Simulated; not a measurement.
# Cd (Cadmium): elastic constants, part 3 of 4

The task, for Cd (Cadmium): find the equilibrium cell, tighten the relaxation for response calculations and compute the elastic constants.

DFT r2SCAN, scalar-relativistic, plane waves, PAW. The steps go on from the part before.

**4. Relaxing to 0.001 eV/Å, with the smearing for a metal**

Response runs need a geometry at rest under their own mesh and occupations; hence this stricter relaxation.

Contents of input.yaml:

```yaml
crystal:
  lattice:
    - [2.9617834811, 0.0, 0.0]
    - [-1.4808917406, 2.5649797352, 0.0]
    - [0.0, 0.0, 5.7970272031]
  atoms:
    - { symbol: Cd, position: [0.3333333333, 0.6666666667, 0.25] }
    - { symbol: Cd, position: [0.6666666667, 0.3333333333, 0.75] }
basis:
  ecutwfc: 500
kpoints:
  mp_grid: { grid: [18, 18, 8] }
hamiltonian:
  xc: r2scan
scf:
  occupations: { method: fermi_dirac, width: 0.15 }
output:
  forces: true
  stress: true
  eigenvalues: true
relax:
  adjacent_minimum: "off"
  f_tol: 0.001
  max_steps: 60
  cell: { stress_tol: 0.01 }
```

The run is started by

```
dft run input.yaml --threads 1 --pin off --max-ram 2560MiB --backend cpu --events-out ev --progress --plain --runs-dir out
```

The log of the run:

```text
Warning: RAYON_NUM_THREADS=1 ignored (pool sized by the plan → 1); use --threads N
Engine: dft, aarch64-unknown-linux-gnu
Pseudopotentials: kind: paw
Pseudopotential: Cd, paw, valence charge 20, recommended cutoff 500 eV (meta_gga), Cd.paw
Functional definition: r2SCAN
  parameter k0 = 0.174
  parameter k1 = 0.065
  parameter a1 = 4.9479
  exchange = r2scan_x(k0 = k0, k1 = k1, a1 = a1)
  correlation = r2scan_c
Crystal: 2 atoms, lattice volume = 44.040 Å³
Basis set: ecut = 500 eV, 1137 PW (Γ), exchange–correlation on 96×96×180 points (64 copies of the dense FFT grid, shifted against one another)
Bands: 24, of which v1, the nominal top of the filled ones, is band 20 counted from 1 (19 counted from 0)
Symmetry: 24 space group operations
Space group: P63/mmc (ITA 194), of the structure as read, at distance tolerance 3.5e-5 Å
k-points: 185 of 2592
Non-local potential: Cd, projectors of the file, l = 0: 3, l = 1: 2, l = 2: 2, l = 3: 1
PAW form: soft (Blöchl's): semilocal exchange-correlation on the pseudo side does not see the compensation charge
PAW frozen core: Cd, regenerated for the run's functional (the file was generated under x = pbe(κ = 0.804, μ = 0.2195149727645171), c = pbe(β = 0.06672455060314922))
PAW one-centre angular grid: Cd, 590 points (default); XC on 160 Gauss nodes
Initial density: superposition of atomic densities (neutral atoms: chi_scale 0, normalization atom), corrected by the library's trained network
Initial wavefunctions: pseudopotential atomic-orbital guess
Functional: x = r2scan, c = r2scan; τ floored in thin density (d = 2e-4 eV/Å³)
SCF iter   1: F=—  HF=-16536.372772 eV  |F-HF|=—  |Δ(HF+E_count)|=         —  Δρ=6.18e-3  dr2=8.95e-3  dr2_τ=1.31e-2  ethr=1.77e-3  ⟨swp⟩=5.0  Hψ=16606  notcnv=0
preconditioner: auto → Kerker (q_TF=auto, 2.685 Å⁻¹)  [metal: Δε(μ)=0.037 eV  Ē_g=13.971 eV  σ=0.150 eV  W_gap=0.06  n_scr=22 (ndim 8)  ℏωp=27.4 eV  f_vac=0.000  D(μ)=0.44/eV (n_scr^D=2)]
SCF iter   2: F=—  HF=-16536.378846 eV  |F-HF|=—  |Δ(HF+E_count)|=   6.07e-3  Δρ=3.68e-3  dr2=3.33e-3  dr2_τ=4.98e-4  ethr=2.24e-5  ⟨swp⟩=2.0  Hψ=6437  notcnv=0
SCF iter   3: F=—  HF=-16536.378809 eV  |F-HF|=—  |Δ(HF+E_count)|=   3.68e-5  Δρ=5.28e-4  dr2=1.19e-4  dr2_τ=6.95e-6  ethr=8.32e-6  ⟨swp⟩=2.0  Hψ=6647  notcnv=0
SCF iter   4: F=—  HF=-16536.378898 eV  |F-HF|=—  |Δ(HF+E_count)|=   8.90e-5  Δρ=1.92e-4  dr2=2.77e-5  dr2_τ=3.26e-7  ethr=2.99e-7  ⟨swp⟩=3.0  Hψ=8341  notcnv=0
SCF iter   5: F=—  HF=-16536.378913 eV  |F-HF|=—  |Δ(HF+E_count)|=   1.55e-5  Δρ=9.82e-5  dr2=6.41e-6  dr2_τ=3.94e-8  ethr=6.92e-8  ⟨swp⟩=2.2  Hψ=6488  notcnv=0
SCF iter   6: F=—  HF=-16536.378918 eV  |F-HF|=—  |Δ(HF+E_count)|=   4.71e-6  Δρ=5.27e-5  dr2=1.31e-6  dr2_τ=2.01e-8  ethr=1.60e-8  ⟨swp⟩=2.3  Hψ=6738  notcnv=0
SCF iter   7: F=—  HF=-16536.378919 eV  |F-HF|=—  |Δ(HF+E_count)|=   1.11e-6  Δρ=1.39e-5  dr2=1.11e-7  dr2_τ=1.90e-9  ethr=3.27e-9  ⟨swp⟩=2.0  Hψ=6696  notcnv=0
SCF iter   8: F=-16536.378919 eV  HF=-16536.378919 eV  |F-HF|=5.44e-9  |Δ(HF+E_count)|=   1.70e-7  Δρ=2.40e-6  dr2=2.11e-9  dr2_τ=5.41e-11  ethr=2.50e-10  ⟨swp⟩=5.1  Hψ=17853  notcnv=0
SCF 1 converged in 8 iterations: F = -16536.378919 eV  dr2 = 2.11e-9
relax step   1: F+E_penalty+E_count = -16536.37891939 eV  Δ(F+E_penalty+E_count) = +0.000e0 eV  max|allowed force component| = 8.327e-17 eV/Å  Δτ_max = 0.0000 Å  P = +0.128 GPa  Ω = 44.040 Å³  (8 SCF iters, dr2 threshold 1.00e-7 eV, accepted)
Crystal: 2 atoms, lattice volume = 44.162 Å³
Initial density: handed on by an earlier stage of this run
Initial wavefunctions: those handed on with the density
iter 1 solved again at ethr=3.25e-8 eV; its pass at ethr=3.10e-3 eV (dr2=1.30e-5 eV) is discarded
SCF iter   1: F=—  HF=-16536.378348 eV  |F-HF|=—  |Δ(HF+E_count)|=         —  Δρ=2.58e-4  dr2=2.56e-5  dr2_τ=4.00e-4  ethr=3.25e-8  ⟨swp⟩=2.0  Hψ=20917  notcnv=0
preconditioner: auto → Kerker (q_TF=auto, 2.684 Å⁻¹)  [metal: Δε(μ)=0.035 eV  Ē_g=13.889 eV  σ=0.150 eV  W_gap=0.06  n_scr=22 (ndim 8)  ℏωp=27.4 eV  f_vac=0.000  D(μ)=0.43/eV (n_scr^D=2)]
SCF iter   2: F=—  HF=-16536.378880 eV  |F-HF|=—  |Δ(HF+E_count)|=   5.32e-4  Δρ=6.31e-5  dr2=8.95e-7  dr2_τ=1.78e-7  ethr=3.25e-8  ⟨swp⟩=2.0  Hψ=8237  notcnv=0
SCF iter   3: F=—  HF=-16536.378881 eV  |F-HF|=—  |Δ(HF+E_count)|=   5.60e-7  Δρ=3.73e-5  dr2=4.26e-7  dr2_τ=2.89e-8  ethr=1.73e-10  ⟨swp⟩=5.4  Hψ=17996  notcnv=0
SCF iter   4: F=-16536.378881 eV  HF=-16536.378881 eV  |F-HF|=8.00e-9  |Δ(HF+E_count)|=   4.40e-7  Δρ=9.94e-6  dr2=5.21e-8  dr2_τ=1.14e-9  ethr=1.73e-10  ⟨swp⟩=2.4  Hψ=17855  notcnv=0
SCF 2 converged in 4 iterations: F = -16536.378881 eV  dr2 = 5.21e-8
relax step   2: F+E_penalty+E_count = -16536.37888130 eV  Δ(F+E_penalty+E_count) = +3.808e-5 eV  max|allowed force component| = 1.480e-16 eV/Å  Δτ_max = 0.0000 Å  P = -0.044 GPa  Ω = 44.162 Å³  energy of the carried Pulay correction = -7.731e-5 eV  (4 SCF iters, dr2 threshold 6.91e-8 eV, accepted)
Crystal: 2 atoms, lattice volume = 44.129 Å³
iter 1 solved again at ethr=1.30e-9 eV; its pass at ethr=3.10e-3 eV (dr2=5.22e-7 eV) is discarded
SCF iter   1: F=—  HF=-16536.378868 eV  |F-HF|=—  |Δ(HF+E_count)|=         —  Δρ=5.89e-5  dr2=1.27e-6  dr2_τ=2.75e-5  ethr=1.30e-9  ⟨swp⟩=2.0  Hψ=20893  notcnv=0
preconditioner: auto → Kerker (q_TF=auto, 2.684 Å⁻¹)  [metal: Δε(μ)=0.036 eV  Ē_g=13.892 eV  σ=0.150 eV  W_gap=0.06  n_scr=22 (ndim 8)  ℏωp=27.4 eV  f_vac=0.000  D(μ)=0.43/eV (n_scr^D=2)]
SCF iter   2: F=—  HF=-16536.378907 eV  |F-HF|=—  |Δ(HF+E_count)|=   3.84e-5  Δρ=1.45e-5  dr2=4.48e-8  dr2_τ=9.02e-9  ethr=1.30e-9  ⟨swp⟩=2.0  Hψ=8240  notcnv=0
SCF iter   3: F=—  HF=-16536.378907 eV  |F-HF|=—  |Δ(HF+E_count)|=   1.88e-8  Δρ=7.14e-6  dr2=1.39e-8  dr2_τ=9.92e-10  ethr=1.22e-11  ⟨swp⟩=5.0  Hψ=17779  notcnv=0
SCF iter   4: F=-16536.378907 eV  HF=-16536.378907 eV  |F-HF|=3.86e-10  |Δ(HF+E_count)|=   1.50e-8  Δρ=2.47e-6  dr2=3.55e-9  dr2_τ=5.56e-11  ethr=1.22e-11  ⟨swp⟩=4.0  Hψ=14931  notcnv=0
SCF 3 converged in 4 iterations: F = -16536.378907 eV  dr2 = 3.55e-9
relax step   3: F+E_penalty+E_count = -16536.37890688 eV  Δ(F+E_penalty+E_count) = -2.558e-5 eV  max|allowed force component| = 1.018e-16 eV/Å  Δτ_max = 0.0000 Å  P = -0.004 GPa  Ω = 44.129 Å³  energy of the carried Pulay correction = -5.679e-5 eV  (4 SCF iters, dr2 threshold 4.89e-9 eV, accepted)
Crystal: 2 atoms, lattice volume = 44.118 Å³
iter 1 solved again at ethr=1.01e-9 eV; its pass at ethr=3.10e-3 eV (dr2=4.05e-7 eV) is discarded
SCF iter   1: F=—  HF=-16536.378897 eV  |F-HF|=—  |Δ(HF+E_count)|=         —  Δρ=3.39e-5  dr2=7.40e-7  dr2_τ=1.34e-5  ethr=1.01e-9  ⟨swp⟩=2.3  Hψ=20964  notcnv=0
preconditioner: auto → Kerker (q_TF=auto, 2.684 Å⁻¹)  [metal: Δε(μ)=0.039 eV  Ē_g=13.892 eV  σ=0.150 eV  W_gap=0.06  n_scr=22 (ndim 8)  ℏωp=27.4 eV  f_vac=0.000  D(μ)=0.43/eV (n_scr^D=2)]
SCF iter   2: F=—  HF=-16536.378914 eV  |F-HF|=—  |Δ(HF+E_count)|=   1.66e-5  Δρ=1.11e-5  dr2=3.58e-8  dr2_τ=4.83e-9  ethr=1.01e-9  ⟨swp⟩=2.3  Hψ=8308  notcnv=0
SCF iter   3: F=—  HF=-16536.378914 eV  |F-HF|=—  |Δ(HF+E_count)|=   4.74e-8  Δρ=6.83e-6  dr2=1.92e-8  dr2_τ=1.15e-9  ethr=8.96e-11  ⟨swp⟩=2.4  Hψ=7125  notcnv=0
SCF iter   4: F=—  HF=-16536.378914 eV  |F-HF|=—  |Δ(HF+E_count)|=   2.93e-8  Δρ=2.74e-6  dr2=5.03e-9  dr2_τ=3.04e-11  ethr=4.81e-11  ⟨swp⟩=2.0  Hψ=6742  notcnv=0
SCF iter   5: F=—  HF=-16536.378914 eV  |F-HF|=—  |Δ(HF+E_count)|=   1.32e-9  Δρ=1.85e-6  dr2=1.93e-9  dr2_τ=1.61e-11  ethr=1.26e-11  ⟨swp⟩=2.4  Hψ=6284  notcnv=0
SCF iter   6: F=—  HF=-16536.378914 eV  |F-HF|=—  |Δ(HF+E_count)|=  9.46e-11  Δρ=1.16e-6  dr2=7.44e-10  dr2_τ=5.52e-12  ethr=4.82e-12  ⟨swp⟩=1.0  Hψ=4440  notcnv=0
SCF iter   7: F=-16536.378914 eV  HF=-16536.378914 eV  |F-HF|=4.00e-11  |Δ(HF+E_count)|=  2.91e-11  Δρ=6.94e-7  dr2=2.63e-10  dr2_τ=1.74e-12  ethr=1.41e-12  ⟨swp⟩=3.2  Hψ=12686  notcnv=0
SCF 4 converged in 7 iterations: F = -16536.378914 eV  dr2 = 2.63e-10
relax step   4: F+E_penalty+E_count = -16536.37891406 eV  Δ(F+E_penalty+E_count) = -7.180e-6 eV  max|allowed force component| = 1.850e-16 eV/Å  Δτ_max = 0.0000 Å  P = -0.000 GPa  Ω = 44.118 Å³  energy of the carried Pulay correction = -5.064e-5 eV  (7 SCF iters, dr2 threshold 5.63e-10 eV, accepted)
Initial wavefunctions: pseudopotential atomic-orbital guess (no wavefunctions were taken with the density)
iter 1 solved again at ethr=2.83e-9 eV; its pass at ethr=3.10e-3 eV (dr2=1.13e-6 eV) is discarded
SCF iter   1: F=—  HF=-16536.378966 eV  |F-HF|=—  |Δ(HF+E_count)|=         —  Δρ=5.58e-6  dr2=1.81e-9  dr2_τ=2.28e-8  ethr=2.83e-9  ⟨swp⟩=3.4  Hψ=28951  notcnv=0
preconditioner: auto → Kerker (q_TF=auto, 2.684 Å⁻¹)  [metal: Δε(μ)=0.039 eV  Ē_g=13.893 eV  σ=0.150 eV  W_gap=0.06  n_scr=22 (ndim 8)  ℏωp=27.4 eV  f_vac=0.000  D(μ)=0.43/eV (n_scr^D=2)]
SCF iter   2: F=—  HF=-16536.378966 eV  |F-HF|=—  |Δ(HF+E_count)|=   1.64e-8  Δρ=2.94e-6  dr2=5.92e-10  dr2_τ=5.14e-10  ethr=4.52e-12  ⟨swp⟩=2.0  Hψ=8168  notcnv=0
SCF iter   3: F=—  HF=-16536.378966 eV  |F-HF|=—  |Δ(HF+E_count)|=   6.08e-9  Δρ=2.72e-7  dr2=3.55e-11  dr2_τ=4.92e-12  ethr=1.48e-12  ⟨swp⟩=2.1  Hψ=6948  notcnv=0
SCF iter   4: F=—  HF=-16536.378966 eV  |F-HF|=—  |Δ(HF+E_count)|=  2.18e-11  Δρ=1.02e-7  dr2=5.76e-12  dr2_τ=6.25e-13  ethr=8.87e-14 (applied; sched 1.00e-12)  ⟨swp⟩=2.2  Hψ=6516  notcnv=0
SCF iter   5: F=-16536.378966 eV  HF=-16536.378966 eV  |F-HF|=7.28e-12  |Δ(HF+E_count)|=  7.28e-12  Δρ=4.23e-8  dr2=5.73e-13  dr2_τ=8.47e-14  ethr=1.00e-12  ⟨swp⟩=2.9  Hψ=17111  notcnv=0
SCF 5 converged in 5 iterations: F = -16536.378966 eV  dr2 = 5.73e-13
relax step   5: F+E_penalty+E_count = -16536.37896585 eV  Δ(F+E_penalty+E_count) = -5.178e-5 eV  max|allowed force component| = 2.059e-16 eV/Å  Δτ_max = 0.0000 Å  P = +0.001 GPa  Ω = 44.118 Å³  stress off target by 1.86e-3 GPa  SCF on the basis re-selected at this cell (its energy is not comparable with the rows above)  (5 SCF iters)
basis re-selected at this cell: Δ(F+E_penalty+E_count) = -5.178e-5 eV, ΔP = +0.001 GPa vs the last step (what re-selecting the basis moved, of the pressure what is left beyond the Pulay correction that the steps carried, after the strain that the cell walked since its last selection, with what the two solves' SCF thresholds leave and, on support functions, any second-order correction that the steps lacked; it is no measure of the basis error at this ecutwfc). This SCF's stress stands 1.86e-3 GPa from its target on what of the cell is left free (relax.cell.stress_tol is 1.00e-2 GPa) and its largest allowed force component is 2.06e-16 eV/Å (relax.f_tol is 1.00e-3 eV/Å): within both
SCF converged after 5 iterations
Free energy (F): -16536.378966 eV
Harris-Foulkes:  -16536.378966 eV  (|F-HF|=7.28e-12)
Internal energy: -16536.345291 eV  (E = F + TS)
E sigma→0 (E₀):  -16536.362128 eV
Entropy (-TS):   -0.033675 eV (-16.837 meV/atom)
Fermi energy:    14.286163 eV
--- Per-component energies (eV) ---
  E_band       = -852.805166
  E_kinetic    = 1010.795673
  E_local      = -5978.330019  (includes V_loc(G=0)·N_el)
  E_nonlocal   = 65.435577
  E_hartree    = 2812.472126
  E_xc         = -337.814521
  E_vxc        = -494.151456  (∫ρ·V_xc dr)
  E_paw        = -8208.589405  (= ΣΔE_a)
  E_vpaw       = -1116.716884  (= ΣTr[D̂ρ^β])
  E_aug_tail   = 0.000012  (compensation charges beyond the density's cutoff)
  E_vtau       = 35.217702  (kinetic-family band-sum trace: ∫τ·v_τ [+ j·A + Jᵃ·Aᵃ] dr)
  E_ewald      = -5899.185192
  E_core_change = -1.129541  (= ΣΔE_core)
  E_smearing   = -0.033675  (= −TS)
  E_closure    = 0.000000  (closes the sum)
  Σ components = -16536.378966   (vs F -16536.378966, Δ=0.00e0)
--- Forces (eV/Å), atoms counted from 1 ---
  atom   1  Cd    -0.00000000    -0.00000000     0.00000000
  atom   2  Cd     0.00000000     0.00000000     0.00000000
  max |Σ_I F_I| component: 4.16e-17 eV/Å
--- Stress (GPa, compression-positive) ---
        0.001862       0.000000       0.000000
        0.000000       0.001862      -0.000000
        0.000000      -0.000000      -0.001282
  P = ⅓ Tr σ = 0.0008 GPa (0.008 kbar)
--- Band table (eV; the first three rows and the last of 185) ---
  k-point 0: bands = ["-91.8307", "-91.8298", "-51.9791", "-51.9640", "-51.9281", "-51.9281", "-51.9266", "-51.9266", "3.8913", "4.1091", "4.5616", "4.5616", "4.6025", "4.6025", "5.1255", "5.1255", "5.2429", "5.3251", "5.3251", "10.6751", "11.1805", "23.9747", "28.6920", "28.7639"]
  k-point 1: bands = ["-91.8306", "-91.8299", "-51.9785", "-51.9646", "-51.9280", "-51.9280", "-51.9267", "-51.9267", "3.8995", "4.1008", "4.5615", "4.5615", "4.5996", "4.5996", "5.1348", "5.1348", "5.3189", "5.3189", "5.3343", "9.6054", "12.3995", "23.0868", "28.7440", "29.6250"]
  k-point 2: bands = ["-91.8305", "-91.8300", "-51.9769", "-51.9662", "-51.9279", "-51.9279", "-51.9268", "-51.9268", "3.9229", "4.0770", "4.5621", "4.5621", "4.5918", "4.5918", "5.1603", "5.1603", "5.3007", "5.3007", "5.6079", "8.4748", "13.9761", "21.3319", "28.7707", "29.4876"]
  k-point 184: bands = ["-91.8247", "-91.8247", "-51.9711", "-51.9711", "-51.9692", "-51.9692", "-51.9626", "-51.9626", "4.4264", "4.4264", "4.5751", "4.5751", "4.7586", "4.7586", "4.8520", "4.8520", "5.2762", "5.2762", "15.4807", "15.4807", "16.1292", "16.1292", "16.2558", "16.2558"]
--- Relaxed structure (4 steps of the walk, 4 accepted, 1 SCFs on fresh bases) ---
  F+E_penalty+E_count = -16536.37896585 eV   max|allowed force component| = 2.059e-16 eV/Å   (the final SCF, on the basis selected at the relaxed cell)
  cell:  # Å, volume = 44.1183 Å³
    - [2.9648467859829264, 2.889744172692275e-11, 4.138180031418462e-20]
    - [-1.4824233930164887, 2.56763263497541, -2.0690900157442727e-20]
    - [8.099559730232518e-20, -2.5292297598009967e-33, 5.795408731479393]
  atoms:
    - { symbol: Cd, position: [0.3333333333333333, 0.6666666666666666, 0.25] }
    - { symbol: Cd, position: [0.6666666666666666, 0.33333333333333326, 0.7500000000000001] }
```

Wall time 3 min (1 thread of Arm Neoverse N1, shared host); peak memory 0.57 GiB.

The steps of the relaxation:

| step | energy from step 1 (eV/cell) | largest force component (eV/Å) | pressure (GPa) | volume (Å³) |
| --- | --- | --- | --- | --- |
| 1 | 0.0000 | 0.0000 | 0.13 | 44.04 |
| 2 | 0.0000 | 0.0000 | -0.04 | 44.16 |
| 3 | 0.0000 | 0.0000 | 0.00 | 44.13 |
| 4 | 0.0000 | 0.0000 | 0.00 | 44.12 |
| 5 | 0.0000 | 0.0000 | 0.00 | 44.12 |

Step 1 is the start. Step 5 repeats the geometry before it on a plane-wave basis chosen anew for that cell, so its energy need not be comparable with the rows above.

|  | before | after | change |
| --- | --- | --- | --- |
| a (Å) | 2.962 | 2.965 | +0.1 % |
| b (Å) | 2.962 | 2.965 | +0.1 % |
| c (Å) | 5.797 | 5.795 | 0.0 % |
| volume (Å³/atom) | 22.02 | 22.06 | +0.2 % |
| shortest distance (Å) | 2.962 | 2.965 | +0.1 % |
| space group (0.01 Å) | P6_3/mmc | P6_3/mmc | same |

The run keeps the 24 symmetry operations of the start, so it could not have lowered the symmetry.

[end of part 3 of 4]
